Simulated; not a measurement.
# TiNCl: relaxation and properties, part 2 of 4

The task, for TiNCl: find the equilibrium cell, see whether it has a gap, which orbitals make up the states near it and how charge is shared, locate the band edges and the effective masses and compute the optical spectrum.

DFT PBE+D3(BJ), scalar-relativistic, plane waves, PAW. The steps go on from the part before.

### Step 3. The relaxation

Input file input.yaml:

```yaml
crystal:
  lattice:
    - [3.258, 0.0, 0.0]
    - [0.0, 3.937, 0.0]
    - [0.0, 0.0, 7.803]
  atoms:
    - { symbol: Ti, position: [0.0, 0.5, 0.1] }
    - { symbol: Ti, position: [0.5, 0.0, 0.9] }
    - { symbol: "N", position: [0.5, 0.5, 0.95] }
    - { symbol: "N", position: [0.0, 0.0, 0.05] }
    - { symbol: Cl, position: [0.5, 0.5, 0.33] }
    - { symbol: Cl, position: [0.0, 0.0, 0.67] }
basis:
  ecutwfc: 420
kpoints:
  mp_grid: { grid: [8, 8, 4] }
hamiltonian:
  xc: pbe
  dispersion: d3bj
scf:
  occupations: { method: gaussian, width: 0.02 }
output:
  forces: true
  stress: true
  eigenvalues: true
relax:
  adjacent_minimum: "off"
  f_tol: 0.005
  max_steps: 80
  cell: { stress_tol: 0.05 }
```

Started as:

```
$ dft run input.yaml --threads 4 --pin off --max-ram 10240MiB --backend cpu --events-out ev --progress --plain --runs-dir out
```

Log:

```text
Warning: RAYON_NUM_THREADS=4 ignored (pool sized by the plan → 4); use --threads N
Engine: dft, aarch64-unknown-linux-gnu
Pseudopotentials: kind: paw
Pseudopotential: Ti, paw, valence charge 12, recommended cutoff 420 eV (normal), Ti.paw
Pseudopotential: N, paw, valence charge 5, recommended cutoff 420 eV (normal), N.paw
Pseudopotential: Cl, paw, valence charge 7, recommended cutoff 420 eV (normal), Cl.paw
Functional definition: PBE
  parameter kappa = 0.804
  parameter beta = 0.06672455060314922
  exchange = pbe_x(kappa = kappa, mu = beta*pi^2/3)
  correlation = pbe_c(beta = beta)
Crystal: 6 atoms, lattice volume = 100.087 Å³
Basis set: ecut = 420 eV, 1977 PW (Γ), exchange–correlation on 48×54×108 points (8 copies of the dense FFT grid, shifted against one another)
Bands: 30, of which v1, the nominal top of the filled ones, is band 24 counted from 1 (23 counted from 0)
Symmetry: 8 space group operations
Space group: Pmmn (ITA 59), of the structure as read, at distance tolerance 4.6e-5 Å
k-points: 75 of 256
Non-local potential: Ti, projectors of the file, l = 0: 3, l = 1: 2, l = 2: 3, l = 3: 1
Non-local potential: N, projectors of the file, l = 0: 2, l = 1: 2, l = 2: 1
Non-local potential: Cl, projectors of the file, l = 0: 2, l = 1: 2, l = 2: 2
PAW form: soft (Blöchl's): semilocal exchange-correlation on the pseudo side does not see the compensation charge
PAW one-centre angular grid: Ti, 590 points (default); XC on 64 Gauss nodes
PAW one-centre angular grid: N, 110 points (default); XC on 64 Gauss nodes
PAW one-centre angular grid: Cl, 110 points (default); XC on 64 Gauss nodes
Initial density: superposition of atomic densities (neutral atoms: chi_scale 0, normalization atom), corrected by the library's trained network
Initial wavefunctions: pseudopotential atomic-orbital guess
Functional: x = pbe(κ = 0.804, μ = 0.2195149727645171), c = pbe(β = 0.06672455060314922)
SCF iter   1: F=—  HF=-7937.220306 eV  |F-HF|=—  |Δ(HF+E_count)|=         —  Δρ=3.48e-3  dr2=1.20e-2  ethr=1.77e-3  ⟨swp⟩=6.2  Hψ=9924  notcnv=0
preconditioner: auto → Resta (q_TF=auto, 2.414 Å⁻¹)  ε∞=7.7  [insulator: Δε(μ)=0.670 eV  Ē_g=8.089 eV  σ=0.020 eV  W_gap=1.00  n_scr=20 (ndim 8)  ℏωp=21.0 eV  f_vac=0.109  D(μ)=0.00/eV (n_scr^D=0)  ε∞_Penn≈7.7]
SCF iter   2: F=—  HF=-7937.220289 eV  |F-HF|=—  |Δ(HF+E_count)|=   1.68e-5  Δρ=2.09e-3  dr2=3.38e-3  ethr=2.50e-5  ⟨swp⟩=2.2  Hψ=4162  notcnv=0  defer=116
SCF iter   3: F=—  HF=-7937.220221 eV  |F-HF|=—  |Δ(HF+E_count)|=   6.85e-5  Δρ=1.02e-3  dr2=6.72e-4  ethr=7.04e-6  ⟨swp⟩=2.1  Hψ=3426  notcnv=0  defer=116
SCF iter   4: F=—  HF=-7937.220487 eV  |F-HF|=—  |Δ(HF+E_count)|=   2.67e-4  Δρ=3.59e-4  dr2=1.17e-4  ethr=1.40e-6  ⟨swp⟩=2.3  Hψ=2930  notcnv=0  defer=116
SCF iter   5: F=—  HF=-7937.220537 eV  |F-HF|=—  |Δ(HF+E_count)|=   4.95e-5  Δρ=6.93e-5  dr2=8.92e-6  ethr=2.44e-7  ⟨swp⟩=2.1  Hψ=2974  notcnv=0  defer=116
SCF iter   6: F=—  HF=-7937.220525 eV  |F-HF|=—  |Δ(HF+E_count)|=   1.20e-5  Δρ=1.36e-5  dr2=3.92e-7  ethr=1.86e-8  ⟨swp⟩=2.0  Hψ=3137  notcnv=0  defer=116
SCF iter   7: F=-7937.220525 eV  HF=-7937.220525 eV  |F-HF|=1.33e-8  |Δ(HF+E_count)|=   1.96e-7  Δρ=3.85e-6  dr2=2.19e-8  ethr=2.08e-10  ⟨swp⟩=9.1  Hψ=9711  notcnv=0
SCF 1 converged in 7 iterations: F = -7937.220525 eV  dr2 = 2.19e-8
relax step   1: F+E_penalty+E_count = -7937.22052494 eV  Δ(F+E_penalty+E_count) = +0.000e0 eV  max|allowed force component| = 5.378e-1 eV/Å  Δτ_max = 0.0000 Å  P = -0.250 GPa  Ω = 100.087 Å³  (7 SCF iters, dr2 threshold 1.00e-7 eV, accepted)
Crystal: 6 atoms, lattice volume = 98.228 Å³
Basis set: ecut = 420 eV, 1947 PW (Γ), exchange–correlation on 48×54×108 points (8 copies of the dense FFT grid, shifted against one another)
Initial density: handed on by an earlier stage of this run
Initial wavefunctions: those handed on with the density
iter 1 solved again at ethr=1.04e-4 eV; its pass at ethr=3.10e-3 eV (dr2=5.01e-2 eV) is discarded
SCF iter   1: F=—  HF=-7937.244084 eV  |F-HF|=—  |Δ(HF+E_count)|=         —  Δρ=4.14e-3  dr2=5.09e-2  ethr=1.04e-4  ⟨swp⟩=1.2  Hψ=12628  notcnv=0
preconditioner: auto → Resta (q_TF=auto, 2.421 Å⁻¹)  ε∞=8.0  [insulator: Δε(μ)=0.681 eV  Ē_g=8.023 eV  σ=0.020 eV  W_gap=1.00  n_scr=20 (ndim 8)  ℏωp=21.2 eV  f_vac=0.082  D(μ)=0.00/eV (n_scr^D=0)  ε∞_Penn≈8.0]
SCF iter   2: F=—  HF=-7937.236037 eV  |F-HF|=—  |Δ(HF+E_count)|=   8.05e-3  Δρ=2.11e-3  dr2=1.06e-2  ethr=1.04e-4  ⟨swp⟩=2.1  Hψ=3354  notcnv=0
SCF iter   3: F=—  HF=-7937.234675 eV  |F-HF|=—  |Δ(HF+E_count)|=   1.36e-3  Δρ=1.84e-3  dr2=5.17e-3  ethr=2.20e-5  ⟨swp⟩=2.0  Hψ=3611  notcnv=0
SCF iter   4: F=—  HF=-7937.233802 eV  |F-HF|=—  |Δ(HF+E_count)|=   8.72e-4  Δρ=5.82e-4  dr2=6.69e-4  ethr=1.08e-5  ⟨swp⟩=2.0  Hψ=3547  notcnv=0
SCF iter   5: F=—  HF=-7937.233711 eV  |F-HF|=—  |Δ(HF+E_count)|=   9.18e-5  Δρ=2.08e-4  dr2=4.61e-5  ethr=1.39e-6  ⟨swp⟩=2.0  Hψ=3147  notcnv=0
SCF iter   6: F=—  HF=-7937.233750 eV  |F-HF|=—  |Δ(HF+E_count)|=   3.92e-5  Δρ=5.71e-5  dr2=3.35e-6  ethr=9.61e-8  ⟨swp⟩=2.0  Hψ=3417  notcnv=0
SCF iter   7: F=-7937.233754 eV  HF=-7937.233754 eV  |F-HF|=1.21e-8  |Δ(HF+E_count)|=   4.69e-6  Δρ=1.75e-5  dr2=3.51e-7  ethr=1.25e-9  ⟨swp⟩=6.3  Hψ=9807  notcnv=0
SCF 2 converged in 7 iterations: F = -7937.233754 eV  dr2 = 3.51e-7
relax step   2: F+E_penalty+E_count = -7937.23375449 eV  Δ(F+E_penalty+E_count) = -1.323e-2 eV  max|allowed force component| = 1.201e-1 eV/Å  Δτ_max = 0.0665 Å  P = -0.218 GPa  Ω = 98.228 Å³  energy of the carried Pulay correction = +2.171e-3 eV  (7 SCF iters, dr2 threshold 6.00e-7 eV, accepted)
Crystal: 6 atoms, lattice volume = 99.108 Å³
Basis set: ecut = 420 eV, 1975 PW (Γ), exchange–correlation on 48×54×108 points (8 copies of the dense FFT grid, shifted against one another)
iter 1 solved again at ethr=2.39e-5 eV; its pass at ethr=3.10e-3 eV (dr2=1.14e-2 eV) is discarded
SCF iter   1: F=—  HF=-7937.240074 eV  |F-HF|=—  |Δ(HF+E_count)|=         —  Δρ=1.98e-3  dr2=1.11e-2  ethr=2.39e-5  ⟨swp⟩=2.6  Hψ=12477  notcnv=0
preconditioner: auto → Resta (q_TF=auto, 2.418 Å⁻¹)  ε∞=7.8  [insulator: Δε(μ)=0.594 eV  Ē_g=8.091 eV  σ=0.020 eV  W_gap=1.00  n_scr=20 (ndim 8)  ℏωp=21.1 eV  f_vac=0.097  D(μ)=0.00/eV (n_scr^D=0)  ε∞_Penn≈7.8]
SCF iter   2: F=—  HF=-7937.238313 eV  |F-HF|=—  |Δ(HF+E_count)|=   1.76e-3  Δρ=1.03e-3  dr2=2.57e-3  ethr=2.30e-5  ⟨swp⟩=2.1  Hψ=2640  notcnv=0
SCF iter   3: F=—  HF=-7937.237838 eV  |F-HF|=—  |Δ(HF+E_count)|=   4.75e-4  Δρ=6.39e-4  dr2=7.01e-4  ethr=5.36e-6  ⟨swp⟩=2.0  Hψ=3019  notcnv=0
SCF iter   4: F=—  HF=-7937.237762 eV  |F-HF|=—  |Δ(HF+E_count)|=   7.61e-5  Δρ=4.40e-4  dr2=2.75e-4  ethr=1.46e-6  ⟨swp⟩=2.0  Hψ=3746  notcnv=0
SCF iter   5: F=—  HF=-7937.237717 eV  |F-HF|=—  |Δ(HF+E_count)|=   4.53e-5  Δρ=1.09e-4  dr2=1.47e-5  ethr=5.72e-7  ⟨swp⟩=2.0  Hψ=2991  notcnv=0
SCF iter   6: F=—  HF=-7937.237727 eV  |F-HF|=—  |Δ(HF+E_count)|=   1.01e-5  Δρ=3.20e-5  dr2=1.00e-6  ethr=3.06e-8  ⟨swp⟩=2.0  Hψ=3401  notcnv=0
SCF iter   7: F=-7937.237729 eV  HF=-7937.237729 eV  |F-HF|=7.96e-8  |Δ(HF+E_count)|=   2.04e-6  Δρ=6.78e-6  dr2=5.80e-8  ethr=1.25e-9  ⟨swp⟩=5.7  Hψ=8944  notcnv=0
SCF 3 converged in 7 iterations: F = -7937.237729 eV  dr2 = 5.80e-8
relax step   3: F+E_penalty+E_count = -7937.23772893 eV  Δ(F+E_penalty+E_count) = -3.974e-3 eV  max|allowed force component| = 6.633e-2 eV/Å  Δτ_max = 0.0302 Å  P = -0.076 GPa  Ω = 99.108 Å³  energy of the carried Pulay correction = +1.138e-3 eV  (7 SCF iters, dr2 threshold 6.00e-7 eV, accepted)
Crystal: 6 atoms, lattice volume = 99.253 Å³
iter 1 solved again at ethr=1.52e-6 eV; its pass at ethr=3.10e-3 eV (dr2=7.29e-4 eV) is discarded
SCF iter   1: F=—  HF=-7937.238201 eV  |F-HF|=—  |Δ(HF+E_count)|=         —  Δρ=6.67e-4  dr2=7.19e-4  ethr=1.52e-6  ⟨swp⟩=2.7  Hψ=11937  notcnv=0
preconditioner: auto → Resta (q_TF=auto, 2.417 Å⁻¹)  ε∞=7.8  [insulator: Δε(μ)=0.601 eV  Ē_g=8.077 eV  σ=0.020 eV  W_gap=1.00  n_scr=20 (ndim 8)  ℏωp=21.1 eV  f_vac=0.095  D(μ)=0.00/eV (n_scr^D=0)  ε∞_Penn≈7.8]
SCF iter   2: F=—  HF=-7937.238046 eV  |F-HF|=—  |Δ(HF+E_count)|=   1.56e-4  Δρ=3.54e-4  dr2=2.07e-4  ethr=1.50e-6  ⟨swp⟩=2.1  Hψ=3257  notcnv=0
SCF iter   3: F=—  HF=-7937.237993 eV  |F-HF|=—  |Δ(HF+E_count)|=   5.26e-5  Δρ=3.50e-4  dr2=1.45e-4  ethr=4.30e-7  ⟨swp⟩=2.0  Hψ=3238  notcnv=0
SCF iter   4: F=—  HF=-7937.237969 eV  |F-HF|=—  |Δ(HF+E_count)|=   2.35e-5  Δρ=7.51e-5  dr2=8.39e-6  ethr=3.03e-7  ⟨swp⟩=2.0  Hψ=3176  notcnv=0
SCF iter   5: F=—  HF=-7937.237969 eV  |F-HF|=—  |Δ(HF+E_count)|=   1.96e-7  Δρ=2.45e-5  dr2=8.48e-7  ethr=1.75e-8  ⟨swp⟩=2.0  Hψ=2923  notcnv=0
SCF iter   6: F=-7937.237970 eV  HF=-7937.237970 eV  |F-HF|=6.06e-8  |Δ(HF+E_count)|=   3.07e-7  Δρ=7.96e-6  dr2=9.50e-8  ethr=5.73e-10  ⟨swp⟩=5.4  Hψ=8891  notcnv=0
SCF 4 converged in 6 iterations: F = -7937.237970 eV  dr2 = 9.50e-8
relax step   4: F+E_penalty+E_count = -7937.23796966 eV  Δ(F+E_penalty+E_count) = -2.407e-4 eV  max|allowed force component| = 1.096e-2 eV/Å  Δτ_max = 0.0076 Å  P = +0.009 GPa  Ω = 99.253 Å³  energy of the carried Pulay correction = +9.689e-4 eV  (6 SCF iters, dr2 threshold 2.75e-7 eV, accepted)
Crystal: 6 atoms, lattice volume = 99.245 Å³
iter 1 solved again at ethr=3.94e-8 eV; its pass at ethr=3.10e-3 eV (dr2=1.89e-5 eV) is discarded
SCF iter   1: F=—  HF=-7937.238021 eV  |F-HF|=—  |Δ(HF+E_count)|=         —  Δρ=1.36e-4  dr2=1.82e-5  ethr=3.94e-8  ⟨swp⟩=2.0  Hψ=12215  notcnv=0
preconditioner: auto → Resta (q_TF=auto, 2.417 Å⁻¹)  ε∞=7.8  [insulator: Δε(μ)=0.601 eV  Ē_g=8.070 eV  σ=0.020 eV  W_gap=1.00  n_scr=20 (ndim 8)  ℏωp=21.1 eV  f_vac=0.095  D(μ)=0.00/eV (n_scr^D=0)  ε∞_Penn≈7.8]
SCF iter   2: F=—  HF=-7937.238006 eV  |F-HF|=—  |Δ(HF+E_count)|=   1.54e-5  Δρ=7.27e-5  dr2=5.55e-6  ethr=3.78e-8  ⟨swp⟩=2.2  Hψ=3298  notcnv=0
SCF iter   3: F=—  HF=-7937.238007 eV  |F-HF|=—  |Δ(HF+E_count)|=   9.61e-7  Δρ=6.19e-5  dr2=4.22e-6  ethr=1.16e-8  ⟨swp⟩=2.0  Hψ=3273  notcnv=0
SCF iter   4: F=—  HF=-7937.238006 eV  |F-HF|=—  |Δ(HF+E_count)|=   6.81e-7  Δρ=1.24e-5  dr2=1.58e-7  ethr=8.79e-9  ⟨swp⟩=2.0  Hψ=3207  notcnv=0
SCF iter   5: F=—  HF=-7937.238006 eV  |F-HF|=—  |Δ(HF+E_count)|=  7.89e-10  Δρ=3.82e-6  dr2=1.55e-8  ethr=3.29e-10  ⟨swp⟩=2.1  Hψ=3002  notcnv=0
SCF iter   6: F=-7937.238006 eV  HF=-7937.238006 eV  |F-HF|=6.57e-10  |Δ(HF+E_count)|=   4.87e-9  Δρ=1.06e-6  dr2=1.76e-9  ethr=1.56e-11  ⟨swp⟩=4.0  Hψ=7281  notcnv=0
SCF 5 converged in 6 iterations: F = -7937.238006 eV  dr2 = 1.76e-9
relax step   5: F+E_penalty+E_count = -7937.23800629 eV  Δ(F+E_penalty+E_count) = -3.662e-5 eV  max|allowed force component| = 7.444e-4 eV/Å  Δτ_max = 0.0019 Å  P = -0.004 GPa  Ω = 99.245 Å³  energy of the carried Pulay correction = +9.774e-4 eV  (6 SCF iters, dr2 threshold 7.51e-9 eV, accepted)
Initial wavefunctions: pseudopotential atomic-orbital guess (no wavefunctions were taken with the density)
iter 1 solved again at ethr=3.90e-8 eV; its pass at ethr=3.10e-3 eV (dr2=1.87e-5 eV) is discarded
SCF iter   1: F=—  HF=-7937.237085 eV  |F-HF|=—  |Δ(HF+E_count)|=         —  Δρ=2.84e-5  dr2=1.44e-7  ethr=3.90e-8  ⟨swp⟩=3.8  Hψ=16238  notcnv=0
preconditioner: auto → Resta (q_TF=auto, 2.417 Å⁻¹)  ε∞=7.8  [insulator: Δε(μ)=0.601 eV  Ē_g=8.071 eV  σ=0.020 eV  W_gap=1.00  n_scr=20 (ndim 8)  ℏωp=21.1 eV  f_vac=0.095  D(μ)=0.00/eV (n_scr^D=0)  ε∞_Penn≈7.8]
SCF iter   2: F=—  HF=-7937.237076 eV  |F-HF|=—  |Δ(HF+E_count)|=   8.88e-6  Δρ=1.52e-5  dr2=8.07e-8  ethr=3.01e-10  ⟨swp⟩=2.8  Hψ=4497  notcnv=0
SCF iter   3: F=—  HF=-7937.237077 eV  |F-HF|=—  |Δ(HF+E_count)|=   6.74e-8  Δρ=8.18e-6  dr2=1.81e-8  ethr=1.68e-10  ⟨swp⟩=2.0  Hψ=3194  notcnv=0
SCF iter   4: F=—  HF=-7937.237077 eV  |F-HF|=—  |Δ(HF+E_count)|=   2.62e-8  Δρ=1.00e-6  dr2=3.09e-10  ethr=3.77e-11  ⟨swp⟩=2.0  Hψ=3297  notcnv=0
SCF iter   5: F=—  HF=-7937.237077 eV  |F-HF|=—  |Δ(HF+E_count)|=  5.93e-10  Δρ=2.41e-7  dr2=6.51e-11  ethr=1.00e-12  ⟨swp⟩=4.5  Hψ=7687  notcnv=0
SCF iter   6: F=-7937.237077 eV  HF=-7937.237077 eV  |F-HF|=6.37e-12  |Δ(HF+E_count)|=  6.28e-11  Δρ=6.12e-8  dr2=7.85e-12  ethr=1.00e-12  ⟨swp⟩=4.0  Hψ=7273  notcnv=0
SCF 6 converged in 6 iterations: F = -7937.237077 eV  dr2 = 7.85e-12
relax step   6: F+E_penalty+E_count = -7937.23707656 eV  Δ(F+E_penalty+E_count) = +9.297e-4 eV  max|allowed force component| = 7.642e-4 eV/Å  Δτ_max = 0.0000 Å  P = -0.019 GPa  Ω = 99.245 Å³  stress off target by 2.45e-2 GPa  SCF on the basis re-selected at this cell (its energy is not comparable with the rows above)  (6 SCF iters)
basis re-selected at this cell: Δ(F+E_penalty+E_count) = +9.297e-4 eV, ΔP = -0.015 GPa vs the last step (what re-selecting the basis moved, of the pressure what is left beyond the Pulay correction that the steps carried, after the strain that the cell walked since its last selection, with what the two solves' SCF thresholds leave and, on support functions, any second-order correction that the steps lacked; it is no measure of the basis error at this ecutwfc). This SCF's stress stands 2.45e-2 GPa from its target on what of the cell is left free (relax.cell.stress_tol is 5.00e-2 GPa) and its largest allowed force component is 7.64e-4 eV/Å (relax.f_tol is 5.00e-3 eV/Å): within both
SCF converged after 6 iterations
Free energy (F): -7937.237077 eV
Harris-Foulkes:  -7937.237077 eV  (|F-HF|=6.37e-12)
Internal energy: -7937.237077 eV  (E = F + TS)
E sigma→0 (E₀):  -7937.237077 eV
Fermi energy:    6.993340 eV
--- Per-component energies (eV) ---
  E_band       = -498.324054
  E_kinetic    = 1130.445539
  E_local      = -4918.828652  (includes V_loc(G=0)·N_el)
  E_nonlocal   = 157.074136
  E_hartree    = 2072.452925
  E_xc         = -532.113914
  E_vxc        = -644.335018  (∫ρ·V_xc dr)
  E_paw        = -3664.327850  (= ΣΔE_a)
  E_vpaw       = -367.586550  (= ΣTr[D̂ρ^β])
  E_aug_tail   = 0.000689  (compensation charges beyond the density's cutoff)
  E_ewald      = -2180.297985
  E_disp       = -1.641964  (pairwise vdW)
  E_smearing   = -0.000000  (= −TS)
  E_closure    = -0.000000  (closes the sum)
  Σ components = -7937.237077   (vs F -7937.237077, Δ=0.00e0)
--- Forces (eV/Å), atoms counted from 1 ---
  atom   1  Ti     0.00000000    -0.00000000    -0.00076416
  atom   2  Ti    -0.00000000     0.00000000     0.00076416
  atom   3  N      0.00000000    -0.00000000     0.00036273
  atom   4  N     -0.00000000     0.00000000    -0.00036273
  atom   5  Cl    -0.00000000     0.00000000    -0.00039770
  atom   6  Cl     0.00000000    -0.00000000     0.00039770
  max |Σ_I F_I| component: 1.08e-19 eV/Å
--- Stress (GPa, compression-positive) ---
       -0.024518       0.000000      -0.000000
        0.000000      -0.009992       0.000000
       -0.000000       0.000000      -0.023667
  P = ⅓ Tr σ = -0.0194 GPa (-0.194 kbar)
--- Band table (eV; the first three rows and the last of 75) ---
  k-point 0: bands = ["-50.6061", "-50.5325", "-26.9664", "-26.9467", "-26.8210", "-26.8129", "-26.6919", "-26.6679", "-8.7004", "-8.0620", "-7.5520", "-6.5940", "1.7585", "2.2624", "2.4145", "2.6840", "3.7784", "3.9813", "4.1399", "4.4727", "4.8133", "4.9577", "5.8558", "6.6929", "7.2937", "8.4631", "8.8502", "9.0175", "9.0397", "9.5927"]
  k-point 1: bands = ["-50.6061", "-50.5325", "-26.9664", "-26.9467", "-26.8210", "-26.8129", "-26.6919", "-26.6679", "-8.6460", "-8.1888", "-7.4742", "-6.5960", "1.5842", "2.2626", "2.6880", "2.6909", "3.7442", "4.0234", "4.1072", "4.5138", "4.7562", "4.9003", "5.7893", "6.6930", "7.2938", "8.4599", "8.7960", "9.0034", "9.0395", "9.6408"]
  k-point 2: bands = ["-50.6061", "-50.5325", "-26.9664", "-26.9467", "-26.8210", "-26.8129", "-26.6919", "-26.6679", "-8.5551", "-8.3347", "-7.4136", "-6.5982", "1.4678", "2.2628", "2.6920", "2.9235", "3.7127", "4.0799", "4.1537", "4.4535", "4.5494", "4.9973", "5.7101", "6.6929", "7.2938", "8.4564", "8.7470", "8.9934", "9.0394", "9.6837"]
  k-point 74: bands = ["-50.5554", "-50.5554", "-27.0581", "-27.0581", "-26.8574", "-26.8574", "-26.7070", "-26.7070", "-7.6669", "-7.6669", "-6.3514", "-6.3514", "1.1006", "1.1006", "2.3657", "2.3657", "3.3429", "3.3429", "3.4278", "3.4278", "4.2655", "4.2655", "4.6682", "4.6682", "8.7203", "8.7203", "8.8698", "8.8698", "9.7006", "9.7006"]
--- Relaxed structure (5 steps of the walk, 5 accepted, 1 SCFs on fresh bases) ---
  F+E_penalty+E_count = -7937.23707656 eV   max|allowed force component| = 7.642e-4 eV/Å   (the final SCF, on the basis selected at the relaxed cell)
  cell:  # Å, volume = 99.2455 Å³
    - [3.2491858079743716, -5.405786089373422e-34, -1.3514446950455964e-34]
    - [-6.532406333291332e-34, 3.9288276567242018, 3.674478562476374e-34]
    - [-3.236747377934617e-34, 7.282691446025692e-34, 7.774513787747066]
  atoms:
    - { symbol: Ti, position: [-8.078905133125516e-34, 0.5, 0.09898125266722746] }
    - { symbol: Ti, position: [0.5, 0.0, 0.9010187473327727] }
    - { symbol: N, position: [0.5, 0.5, 0.9501869487680752] }
    - { symbol: N, position: [-6.674927068726944e-34, -1.3363823550460978e-51, 0.049813051231924844] }
    - { symbol: Cl, position: [0.5, 0.5, 0.33438652233316435] }
    - { symbol: Cl, position: [1.4458295130667006e-33, -2.1382117680737565e-50, 0.6656134776668358] }
```

It took 23 s on 4 threads of Arm Neoverse V1, shared host; peak memory 0.54 GiB.

The steps of the relaxation:

| step | E - E(step 1) (eV/cell) | largest force component (eV/Å) | pressure (GPa) | volume (Å³) |
| --- | --- | --- | --- | --- |
| 1 | 0.0000 | 0.5378 | -0.25 | 100.09 |
| 2 | -0.0132 | 0.1201 | -0.22 | 98.23 |
| 3 | -0.0172 | 0.0663 | -0.08 | 99.11 |
| 4 | -0.0174 | 0.0110 | 0.01 | 99.25 |
| 5 | -0.0175 | 0.0007 | 0.00 | 99.25 |
| 6 | -0.0166 | 0.0008 | -0.02 | 99.25 |

Step 1 is the start. Step 6 repeats the geometry before it on a plane-wave basis chosen anew for that cell, so its energy need not be comparable with the rows above.

|  | before | after | change |
| --- | --- | --- | --- |
| a (Å) | 3.258 | 3.249 | -0.3 % |
| b (Å) | 3.937 | 3.929 | -0.2 % |
| c (Å) | 7.803 | 7.775 | -0.4 % |
| volume (Å³/atom) | 16.68 | 16.54 | -0.8 % |
| shortest distance (Å) | 2.006 | 1.994 | -0.6 % |
| space group (0.01 Å) | Pmmn | Pmmn | same |

The run keeps the 8 symmetry operations of the start, so it could not have lowered the symmetry.

[end of part 2 of 4]
